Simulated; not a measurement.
**Na2LiTlBr6: a frozen normal mode**

Aim: for Na2LiTlBr6, trace the energy along mode 1.

Method: DFT PBEsol, scalar-relativistic, plane waves, PAW.

## 1. The starting structure

It takes space group Fm-3m (No. 225, cubic). Conventional cell: a = 10.688 Å, b = 10.688 Å, c = 10.688 Å, α = 90.00°, β = 90.00°, γ = 90.00°. Na (site symmetry -43m) has 12 Br at 3.78 Å as nearest neighbours. Li (site symmetry m-3m) has 6 Br at 2.63 Å as nearest neighbours. Around Tl (site symmetry m-3m) lie 6 Br at 2.72 Å. Around Br (site symmetry 4mm) lie 1 Li at 2.63 Å and 1 Tl at 2.72 Å and 4 Na at 3.78 Å.

Structure file:

```xyz
10
Lattice="0.0000 5.3439 5.3439 5.3439 0.0000 5.3439 5.3439 5.3439 0.0000" Properties=species:S:1:pos:R:3 pbc="T T T"
Na    8.0159    8.0159    8.0159
Na    2.6720    2.6720    2.6720
Li    5.3439    5.3439    5.3439
Tl    0.0000    0.0000    0.0000
Br    2.7152    5.3439    5.3439
Br    5.3439    5.3439    2.7152
Br    7.9727    5.3439    5.3439
Br    5.3439    2.7152    5.3439
Br    5.3439    7.9727    5.3439
Br    5.3439    5.3439    7.9727
```

It goes back to an entry of the Materials Project, which need not be the stable form.

It is the result of an earlier relaxation at this level (volume 30.52 Å³/atom; gap on the mesh: 0.59 eV).

## 2. Zero of energy

The reference gives a free energy of -30878.9672 eV, pressure -0.02 GPa, largest force 0.001 eV/Å and gap on the mesh 0.59 eV. It was computed beforehand with the settings of the runs below.

## 3. Setting up a frozen normal mode

Mode 1 of the phonon run on this cell, counted from the lowest, is frozen in: each atom moves by x times its row below, so x is the largest displacement.

```
atom     ux      uy     uz
 Na1  0.000   1.000  0.000
 Na2  0.000   1.000  0.000
 Li3  0.000   0.129  0.000
 Tl4  0.000   0.023  0.000
 Br5  0.000  -0.156  0.000
 Br6  0.000  -0.156  0.000
 Br7  0.000  -0.156  0.000
 Br8  0.000  -0.009  0.000
 Br9  0.000  -0.009  0.000
Br10  0.000  -0.156  0.000
```

## 4. At x = -0.260 Å

The input, input.yaml:

```yaml
crystal:
  lattice:
    - [0.0, 5.3439146667, 5.3439146667]
    - [5.3439146667, 0.0, 5.3439146667]
    - [5.3439146667, 5.3439146667, 0.0]
  atoms:
    - { symbol: Na, position: [0.7256732642, 0.7743267358, 0.7256732642] }
    - { symbol: Na, position: [0.2256732642, 0.2743267358, 0.2256732642] }
    - { symbol: Li, position: [0.4968660743, 0.5031339257, 0.4968660743] }
    - { symbol: Tl, position: [-0.0005474851, 0.0005474851, -0.0005474851] }
    - { symbol: Br, position: [0.749761385, 0.250238615, 0.2578440764] }
    - { symbol: Br, position: [0.2578440764, 0.250238615, 0.749761385] }
    - { symbol: Br, position: [0.2578440764, 0.7421559236, 0.749761385] }
    - { symbol: Br, position: [0.2542713902, 0.7457286098, 0.2542713902] }
    - { symbol: Br, position: [0.7461886988, 0.2538113012, 0.7461886988] }
    - { symbol: Br, position: [0.749761385, 0.7421559236, 0.2578440764] }
basis:
  ecutwfc: 420
kpoints:
  mp_grid: { grid: [6, 6, 6] }
hamiltonian:
  xc: pbesol
scf:
  occupations: { method: gaussian, width: 0.05 }
output:
  forces: true
  stress: true
  eigenvalues: true
  write_density: true
  write_potential: true
  elf: true
  volumetric_format: npy
```

The run is started by

```
$ dft run input.yaml --threads 2 --pin off --max-ram 5120MiB --backend cpu --events-out ev --progress --plain --runs-dir out
```

Output:

```text
Warning: RAYON_NUM_THREADS=2 ignored (pool sized by the plan → 2); use --threads N
Engine: dft, aarch64-unknown-linux-gnu
Pseudopotentials: kind: paw
Pseudopotential: Na, paw, valence charge 9, recommended cutoff 420 eV (normal), Na.paw
Pseudopotential: Li, paw, valence charge 3, recommended cutoff 420 eV (normal), Li.paw
Pseudopotential: Tl, paw, valence charge 13, recommended cutoff 420 eV (normal), Tl.paw
Pseudopotential: Br, paw, valence charge 7, recommended cutoff 420 eV (normal), Br.paw
Functional definition: PBEsol
  exchange = pbesol_x
  correlation = pbesol_c
Crystal: 10 atoms, lattice volume = 305.217 Å³
Basis set: ecut = 420 eV, 5961 PW (Γ), exchange–correlation on 108×108×108 points (8 copies of the dense FFT grid, shifted against one another)
Bands: 48, of which v1, the nominal top of the filled ones, is band 38 counted from 1 (37 counted from 0)
Symmetry: 8 space group operations
Space group: I4mm (ITA 107), of the structure as read, at distance tolerance 6.7e-5 Å
k-points: 30 of 216 (time reversal used)
Non-local potential: Na, projectors of the file, l = 0: 3, l = 1: 2, l = 2: 1
Non-local potential: Li, projectors of the file, l = 0: 3, l = 1: 2, l = 2: 1
Non-local potential: Tl, projectors of the file, l = 0: 2, l = 1: 2, l = 2: 2, l = 3: 1
Non-local potential: Br, projectors of the file, l = 0: 2, l = 1: 2, l = 2: 2
PAW form: soft (Blöchl's): semilocal exchange-correlation on the pseudo side does not see the compensation charge
PAW frozen core: Na, regenerated for the run's functional, and the local potential with it (the file was generated under x = pbe(κ = 0.804, μ = 0.2195149727645171), c = pbe(β = 0.06672455060314922))
PAW frozen core: Tl, regenerated for the run's functional, and the local potential with it (the file was generated under x = pbe(κ = 0.804, μ = 0.2195149727645171), c = pbe(β = 0.06672455060314922))
PAW frozen core: Br, regenerated for the run's functional, and the local potential with it (the file was generated under x = pbe(κ = 0.804, μ = 0.2195149727645171), c = pbe(β = 0.06672455060314922))
PAW one-centre angular grid: Na, 110 points (default); XC on 64 Gauss nodes
PAW one-centre angular grid: Li, 110 points (default); XC on 64 Gauss nodes
PAW one-centre angular grid: Tl, 590 points (default); XC on 64 Gauss nodes
PAW one-centre angular grid: Br, 110 points (default); XC on 64 Gauss nodes
Initial density: superposition of atomic densities (neutral atoms: chi_scale 0, normalization atom), corrected by the library's trained network
Initial wavefunctions: pseudopotential atomic-orbital guess
Functional: x = pbesol(κ = 0.804, μ = 0.12345679012345678), c = pbesol(β = 0.046)
SCF iter   1: F=—  HF=-30879.011189 eV  |F-HF|=—  |Δ(HF+E_count)|=         —  Δρ=1.78e-3  dr2=1.30e-2  ethr=1.77e-3  ⟨swp⟩=7.7  Hψ=6764  notcnv=0  defer=57
preconditioner: auto → Resta (q_TF=auto, 2.164 Å⁻¹)  ε∞=3.1  [insulator: Δε(μ)=0.576 eV  Ē_g=11.305 eV  σ=0.050 eV  W_gap=1.00  n_scr=58 (ndim 8)  ℏωp=16.2 eV  f_vac=0.106  D(μ)=0.00/eV (n_scr^D=0)  ε∞_Penn≈3.1]
SCF iter   2: F=—  HF=-30879.010461 eV  |F-HF|=—  |Δ(HF+E_count)|=   7.28e-4  Δρ=9.03e-4  dr2=3.56e-3  ethr=1.72e-5  ⟨swp⟩=2.2  Hψ=2729  notcnv=0  defer=104
SCF iter   3: F=—  HF=-30879.010318 eV  |F-HF|=—  |Δ(HF+E_count)|=   1.44e-4  Δρ=2.34e-4  dr2=2.44e-4  ethr=4.68e-6  ⟨swp⟩=2.0  Hψ=2386  notcnv=0  defer=104
SCF iter   4: F=—  HF=-30879.010354 eV  |F-HF|=—  |Δ(HF+E_count)|=   3.65e-5  Δρ=8.58e-5  dr2=5.50e-5  ethr=3.21e-7  ⟨swp⟩=2.0  Hψ=2181  notcnv=0  defer=104
SCF iter   5: F=—  HF=-30879.010293 eV  |F-HF|=—  |Δ(HF+E_count)|=   6.07e-5  Δρ=2.66e-5  dr2=5.84e-6  ethr=7.24e-8  ⟨swp⟩=3.0  Hψ=2446  notcnv=0  defer=104
SCF iter   6: F=—  HF=-30879.010294 eV  |F-HF|=—  |Δ(HF+E_count)|=   9.94e-7  Δρ=8.77e-6  dr2=4.91e-7  ethr=7.68e-9  ⟨swp⟩=2.1  Hψ=1985  notcnv=0  defer=104
SCF iter   7: F=-30879.010294 eV  HF=-30879.010294 eV  |F-HF|=1.47e-8  |Δ(HF+E_count)|=   1.33e-7  Δρ=2.88e-6  dr2=3.71e-8  ethr=1.32e-10  ⟨swp⟩=19.0  Hψ=12407  notcnv=0
SCF 1 converged in 7 iterations: F = -30879.010294 eV  dr2 = 3.71e-8
SCF converged after 7 iterations
Free energy (F): -30879.010294 eV
Harris-Foulkes:  -30879.010294 eV  (|F-HF|=1.47e-8)
Internal energy: -30879.010294 eV  (E = F + TS)
E sigma→0 (E₀):  -30879.010294 eV
Fermi energy:    2.206280 eV
--- Per-component energies (eV) ---
  E_band       = -749.934028
  E_kinetic    = 1402.971072
  E_local      = -5731.906325  (includes V_loc(G=0)·N_el)
  E_nonlocal   = 942.459608
  E_hartree    = 1978.839733
  E_xc         = -1881.864149
  E_vxc        = -874.269297  (∫ρ·V_xc dr)
  E_paw        = -23769.905971  (= ΣΔE_a)
  E_vpaw       = -446.873681  (= ΣTr[D̂ρ^β])
  E_aug_tail   = 0.000015  (compensation charges beyond the density's cutoff)
  E_ewald      = -3820.305551
  E_core_change = 0.701275  (= ΣΔE_core)
  E_smearing   = -0.000000  (= −TS)
  E_closure    = 0.000000  (closes the sum)
  Σ components = -30879.010294   (vs F -30879.010294, Δ=0.00e0)
--- Forces (eV/Å), atoms counted from 1 ---
  atom   1  Na    -0.00000000    -0.13582562     0.00000000
  atom   2  Na    -0.00000000    -0.13582562     0.00000000
  atom   3  Li    -0.00000000    -0.00554433     0.00000000
  atom   4  Tl    -0.00000000    -0.02945449     0.00000000
  atom   5  Br     0.00548530     0.07424545     0.00000000
  atom   6  Br     0.00000000     0.07424545     0.00548530
  atom   7  Br    -0.00548530     0.07424545     0.00000000
  atom   8  Br    -0.00000000    -0.00764213     0.00000000
  atom   9  Br     0.00000000     0.01743381     0.00000000
  atom  10  Br     0.00000000     0.07424545    -0.00548530
  max |Σ_I F_I| component: 1.23e-4 eV/Å
--- Stress (GPa, compression-positive) ---
        0.003446      -0.000000       0.000000
       -0.000000       0.044660       0.000000
        0.000000       0.000000       0.003446
  P = ⅓ Tr σ = 0.0172 GPa (0.172 kbar)
--- Band table (eV; the first three rows and the last of 30) ---
  k-point 0: bands = ["-49.2801", "-49.2801", "-42.2204", "-21.3426", "-21.3424", "-21.3414", "-21.3414", "-21.3403", "-21.3403", "-11.9625", "-11.3993", "-11.3991", "-11.3907", "-11.3907", "-11.3506", "-8.4600", "-8.4584", "-8.4584", "-8.3279", "-8.3244", "-4.2802", "-1.2735", "-1.2735", "-1.2618", "-0.3163", "-0.2809", "-0.2809", "1.1196", "1.1231", "1.1231", "1.3461", "1.3512", "1.3512", "1.5365", "1.5473", "1.8876", "1.9132", "1.9132", "2.4928", "5.1230", "5.8942", "7.1306", "7.1306", "7.1434", "8.8222", "8.8983", "9.5921", "9.6039"]
  k-point 1: bands = ["-49.2801", "-49.2801", "-42.2204", "-21.3426", "-21.3424", "-21.3414", "-21.3414", "-21.3403", "-21.3403", "-11.9310", "-11.4490", "-11.4455", "-11.4152", "-11.3383", "-11.3174", "-8.4599", "-8.4584", "-8.4583", "-8.3372", "-8.3337", "-4.2059", "-1.3471", "-1.1448", "-1.1371", "-0.2762", "-0.2296", "-0.2156", "0.9798", "1.0313", "1.0325", "1.1675", "1.2386", "1.2492", "1.4493", "1.4557", "1.8051", "1.8258", "1.8481", "2.8311", "5.3670", "6.0649", "7.1235", "7.4955", "7.5037", "8.9220", "8.9942", "9.4875", "9.7322"]
  k-point 2: bands = ["-49.2801", "-49.2801", "-42.2204", "-21.3425", "-21.3425", "-21.3414", "-21.3414", "-21.3403", "-21.3403", "-11.8459", "-11.5322", "-11.4867", "-11.4670", "-11.2949", "-11.2760", "-8.4597", "-8.4582", "-8.4581", "-8.3555", "-8.3522", "-4.0430", "-1.5164", "-0.7964", "-0.7911", "-0.1746", "-0.0659", "-0.0483", "0.4429", "0.6826", "0.6860", "0.8592", "0.8699", "1.2965", "1.4471", "1.4579", "1.6786", "1.7045", "1.7121", "3.2951", "5.9735", "6.4880", "7.0905", "8.3322", "8.3348", "8.6629", "8.9175", "9.1777", "9.2248"]
  k-point 29: bands = ["-49.2801", "-49.2801", "-42.2204", "-21.3427", "-21.3424", "-21.3414", "-21.3414", "-21.3403", "-21.3403", "-11.7815", "-11.5652", "-11.3992", "-11.3992", "-11.3944", "-11.3791", "-8.4602", "-8.4576", "-8.4576", "-8.4114", "-8.3275", "-3.7968", "-1.0116", "-1.0116", "-0.6998", "-0.4069", "-0.1016", "0.1078", "0.5379", "0.5379", "0.7180", "0.7180", "0.9008", "0.9008", "0.9129", "1.2573", "1.2573", "1.5227", "1.8758", "4.1521", "6.9509", "7.2321", "7.3868", "7.9801", "7.9801", "8.8324", "8.8576", "9.0355", "9.0355"]
```

Wall time 23 s (2 threads of Arm Neoverse V2, shared host); peak memory 0.71 GiB.

Axes a, b and c in the maps are those of this run's conventional cell (a, b, c = 7.557, 7.557, 10.688 Å).

Density in a lattice plane of the grid's cell (edges 7.56 and 10.69 Å, at 0.000 of the third edge), which holds Na and Li and Tl and Br.

Values in e/Å³, 12 rows by 8 columns:
```
 1.14  0.21  0.03  0.01  0.01  0.01  0.03  0.21
 0.77  0.22  0.02  0.01  0.03  0.01  0.02  0.22
 0.11  0.70  0.03  0.11 14.46  0.11  0.03  0.70
 0.87  0.24  0.02  0.04  1.63  0.04  0.02  0.24
 0.08  0.04  0.04  0.02  0.01  0.02  0.04  0.04
 9.33  0.05  0.06  0.03  0.01  0.03  0.06  0.05
 0.10  0.04  0.03  0.01  0.01  0.01  0.03  0.04
 0.89  0.25  0.02  0.01  0.03  0.01  0.02  0.25
 0.11  0.70  0.03  0.11 14.46  0.11  0.03  0.70
 0.76  0.22  0.02  0.04  1.63  0.04  0.02  0.22
 1.09  0.20  0.04  0.02  0.01  0.02  0.04  0.20
 9.38  0.85  0.07  0.03  0.01  0.03  0.07  0.85
```
Columns run along the first of these edges and rows up along the second, over one cell in 8 and 12 even steps from the bottom left corner. Atoms in the plane (fractional): Na at (0.50, 0.73), Na at (0.50, 0.23), Li at (0.00, 0.50), Tl at (0.00, 1.00), Br at (0.00, 0.25), Br at (0.00, 0.75).

ELF in the same plane.

Values, 12 rows by 8 columns:
```
0.33 0.20 0.03 0.02 0.00 0.02 0.03 0.20
0.82 0.61 0.04 0.00 0.03 0.00 0.04 0.61
0.03 0.89 0.30 0.17 0.37 0.17 0.30 0.89
0.85 0.73 0.04 0.03 0.63 0.03 0.05 0.73
0.08 0.05 0.04 0.02 0.00 0.02 0.04 0.05
1.00 0.02 0.06 0.03 0.01 0.03 0.06 0.02
0.06 0.05 0.03 0.02 0.00 0.02 0.03 0.05
0.86 0.74 0.05 0.00 0.03 0.00 0.05 0.74
0.03 0.89 0.30 0.17 0.37 0.17 0.30 0.89
0.82 0.60 0.04 0.03 0.63 0.03 0.04 0.60
0.33 0.20 0.04 0.02 0.00 0.02 0.04 0.19
0.02 0.34 0.06 0.03 0.01 0.03 0.06 0.34
```
Columns run along the first of these edges and rows up along the second, over one cell in 8 and 12 even steps from the bottom left corner. Atoms in the plane (fractional): Na at (0.50, 0.73), Na at (0.50, 0.23), Li at (0.00, 0.50), Tl at (0.00, 1.00), Br at (0.00, 0.25), Br at (0.00, 0.75).

Both are smooth fields of the valence electrons: close to the nuclei they are not physical.

The highest ELF values outside the cores: 0.90 beside Br, off the lines to its neighbours, 0.8 Å from Br.

## 5. Changed: xc pbe, ecutwfc left out

Edit input.yaml of step 4 so:

```diff
@@ -16,4 +16,2 @@
     - { symbol: Br, position: [0.749761385, 0.7421559236, 0.2578440764] }
-basis:
-  ecutwfc: 420
 kpoints:
@@ -21,3 +19,3 @@
 hamiltonian:
-  xc: pbesol
+  xc: pbe
 scf:
@@ -26,7 +24,3 @@
   forces: true
+  eigenvalues: true
   stress: true
-  eigenvalues: true
-  write_density: true
-  write_potential: true
-  elf: true
-  volumetric_format: npy
```

The run is started by

```
$ dft run input.yaml --threads 2 --pin off --max-ram 5120MiB --backend cpu --events-out ev --progress --plain --runs-dir out
```

Output, shortened:

```text
Warning: RAYON_NUM_THREADS=2 ignored (pool sized by the plan → 2); use --threads N
[...]
Pseudopotentials: kind: paw
Pseudopotential: Na, paw, valence charge 9, recommended cutoff 420 eV (normal), Na.paw
Pseudopotential: Li, paw, valence charge 3, recommended cutoff 420 eV (normal), Li.paw
Pseudopotential: Tl, paw, valence charge 13, recommended cutoff 420 eV (normal), Tl.paw
Pseudopotential: Br, paw, valence charge 7, recommended cutoff 420 eV (normal), Br.paw
[...]
  atom   5  Br     0.14034194     0.07209216     0.00000000
  atom   6  Br     0.00000000     0.07209216     0.14034194
  atom   7  Br    -0.14034194     0.07209216     0.00000000
  atom   8  Br    -0.00000000     0.13627992     0.00000000
[...]
--- Stress (GPa, compression-positive) ---
        1.434420      -0.000000       0.000000
       -0.000000       1.473532       0.000000
        0.000000       0.000000       1.434420
  P = ⅓ Tr σ = 1.4475 GPa (14.475 kbar)
--- Band table (eV; the first three rows and the last of 30) ---
[...]
```

It took 16 s on 2 threads of Arm Neoverse V2, shared host; peak memory 0.71 GiB.

| run | ending | energy change | pressure (GPa) | gap (eV) | force (eV/Å) | cycles | time |
| --- | --- | --- | --- | --- | --- | --- | --- |
| step 4 | converged | - | 0.0 | 0.58 | 0.14 | 7 | 23 s |
| variant | converged | not comparable | 1.4 | 0.66 | 0.16 | 6 | 16 s |

After a change of functional the difference of the totals has no physical meaning; the pressure goes from 0.0 to 1.4 GPa, the gap on the mesh goes from 0.58 to 0.66 eV and the largest force goes from 0.14 to 0.16 eV/Å. At this fixed cell a higher pressure means that this functional prefers a larger volume than the reference.

## 6. x = 0.195 Å

The input, input.yaml:

```yaml
crystal:
  lattice:
    - [0.0, 5.3439146667, 5.3439146667]
    - [5.3439146667, 0.0, 5.3439146667]
    - [5.3439146667, 5.3439146667, 0.0]
  atoms:
    - { symbol: Na, position: [0.7682450518, 0.7317549482, 0.7682450518] }
    - { symbol: Na, position: [0.2682450518, 0.2317549482, 0.2682450518] }
    - { symbol: Li, position: [0.5023504443, 0.4976495557, 0.5023504443] }
    - { symbol: Tl, position: [0.0004106138, -0.0004106138, 0.0004106138] }
    - { symbol: Br, position: [0.7431066063, 0.2568933937, 0.2511892977] }
    - { symbol: Br, position: [0.2511892977, 0.2568933937, 0.7431066063] }
    - { symbol: Br, position: [0.2511892977, 0.7488107023, 0.7431066063] }
    - { symbol: Br, position: [0.2538688123, 0.7461311877, 0.2538688123] }
    - { symbol: Br, position: [0.7457861209, 0.2542138791, 0.7457861209] }
    - { symbol: Br, position: [0.7431066063, 0.7488107023, 0.2511892977] }
basis:
  ecutwfc: 420
kpoints:
  mp_grid: { grid: [6, 6, 6] }
hamiltonian:
  xc: pbesol
scf:
  occupations: { method: gaussian, width: 0.05 }
output:
  forces: true
  stress: true
  eigenvalues: true
```

The run is started by

```
$ dft run input.yaml --threads 2 --pin off --max-ram 5120MiB --backend cpu --events-out ev --progress --plain --runs-dir out
```

Output, shortened:

```text
[...]
SCF converged after 7 iterations
Free energy (F): -30878.991818 eV
[...]
E sigma→0 (E₀):  -30878.991818 eV
Fermi energy:    2.210073 eV
[...]
--- Forces (eV/Å), atoms counted from 1 ---
  atom   1  Na     0.00000000     0.10524867    -0.00000000
  atom   2  Na     0.00000000     0.10524867    -0.00000000
  atom   3  Li     0.00000000     0.00424235     0.00000000
  atom   4  Tl     0.00000000     0.02207632     0.00000000
  atom   5  Br     0.00262149    -0.05739264     0.00000000
  atom   6  Br     0.00000000    -0.05739264     0.00262149
  atom   7  Br    -0.00262149    -0.05739264     0.00000000
  atom   8  Br    -0.00000000    -0.01123064     0.00000000
[...]
--- Stress (GPa, compression-positive) ---
       -0.007878      -0.000000       0.000000
       -0.000000       0.015876       0.000000
        0.000000       0.000000      -0.007878
  P = ⅓ Tr σ = 0.0000 GPa (0.000 kbar)
--- Band table (eV; the first three rows and the last of 30) ---
[...]
```

Run time: 17 s. Hardware: 2 threads of Arm Neoverse V2, shared host; peak memory 0.71 GiB.

## 7. A run with other settings

Edit input.yaml of step 6 so:

```diff
@@ -16,4 +16,2 @@
     - { symbol: Br, position: [0.7431066063, 0.7488107023, 0.2511892977] }
-basis:
-  ecutwfc: 420
 kpoints:
@@ -26,3 +24,5 @@
   forces: true
+  eigenvalues: true
   stress: true
-  eigenvalues: true
+total_charge: -1
+accuracy: medium
```

The run is started by

```
$ dft run input.yaml --threads 2 --pin off --max-ram 5120MiB --backend cpu --events-out ev --progress --plain --runs-dir out
```

Output, shortened:

```text
Warning: RAYON_NUM_THREADS=2 ignored (pool sized by the plan → 2); use --threads N
[...]
Pseudopotentials: kind: paw
Pseudopotential: Na, paw, valence charge 9, recommended cutoff 420 eV (normal), Na.paw
Pseudopotential: Li, paw, valence charge 3, recommended cutoff 420 eV (normal), Li.paw
Pseudopotential: Tl, paw, valence charge 13, recommended cutoff 420 eV (normal), Tl.paw
Pseudopotential: Br, paw, valence charge 7, recommended cutoff 420 eV (normal), Br.paw
[...]
  atom   5  Br     0.95250118    -0.06822916     0.00000000
  atom   6  Br     0.00000000    -0.06822916     0.95250118
  atom   7  Br    -0.95250118    -0.06822916     0.00000000
  atom   8  Br     0.00000000     0.94303938     0.00000000
[...]
--- Stress (GPa, compression-positive) ---
        1.564194      -0.000000       0.000000
       -0.000000       1.613196       0.000000
        0.000000       0.000000       1.564194
  P = ⅓ Tr σ = 1.5805 GPa (15.805 kbar)
--- Band table (eV; the first three rows and the last of 30) ---
[...]
```

Run time: 20 s. Hardware: 2 threads of Arm Neoverse V2, shared host; peak memory 0.71 GiB.

## 8. Checking the result

The run converged and reported no error. Convergence says nothing about whether the input makes sense.

The suspect setting: total_charge is -1. The net charge is not the one intended, so the run treats another number of electrons.

The way back: delete total_charge (the default then holds).

| run | ending | energy change | pressure (GPa) | gap (eV) | force (eV/Å) | cycles | time |
| --- | --- | --- | --- | --- | --- | --- | --- |
| step 6 | converged | - | 0.0 | 0.58 | 0.11 | 7 | 17 s |
| altered | converged | not comparable | 1.6 | 0.00 | 0.95 | 10 | 20 s |

A change of charge puts the total energy on another scale; the pressure goes from 0.0 to 1.6 GPa, the Fermi level moves into a band, so no gap parts filled from empty levels (it was 0.58 eV) and the largest force goes from 0.11 to 0.95 eV/Å. The accuracy level changed too.

(Part 1 of 3 ends here.)
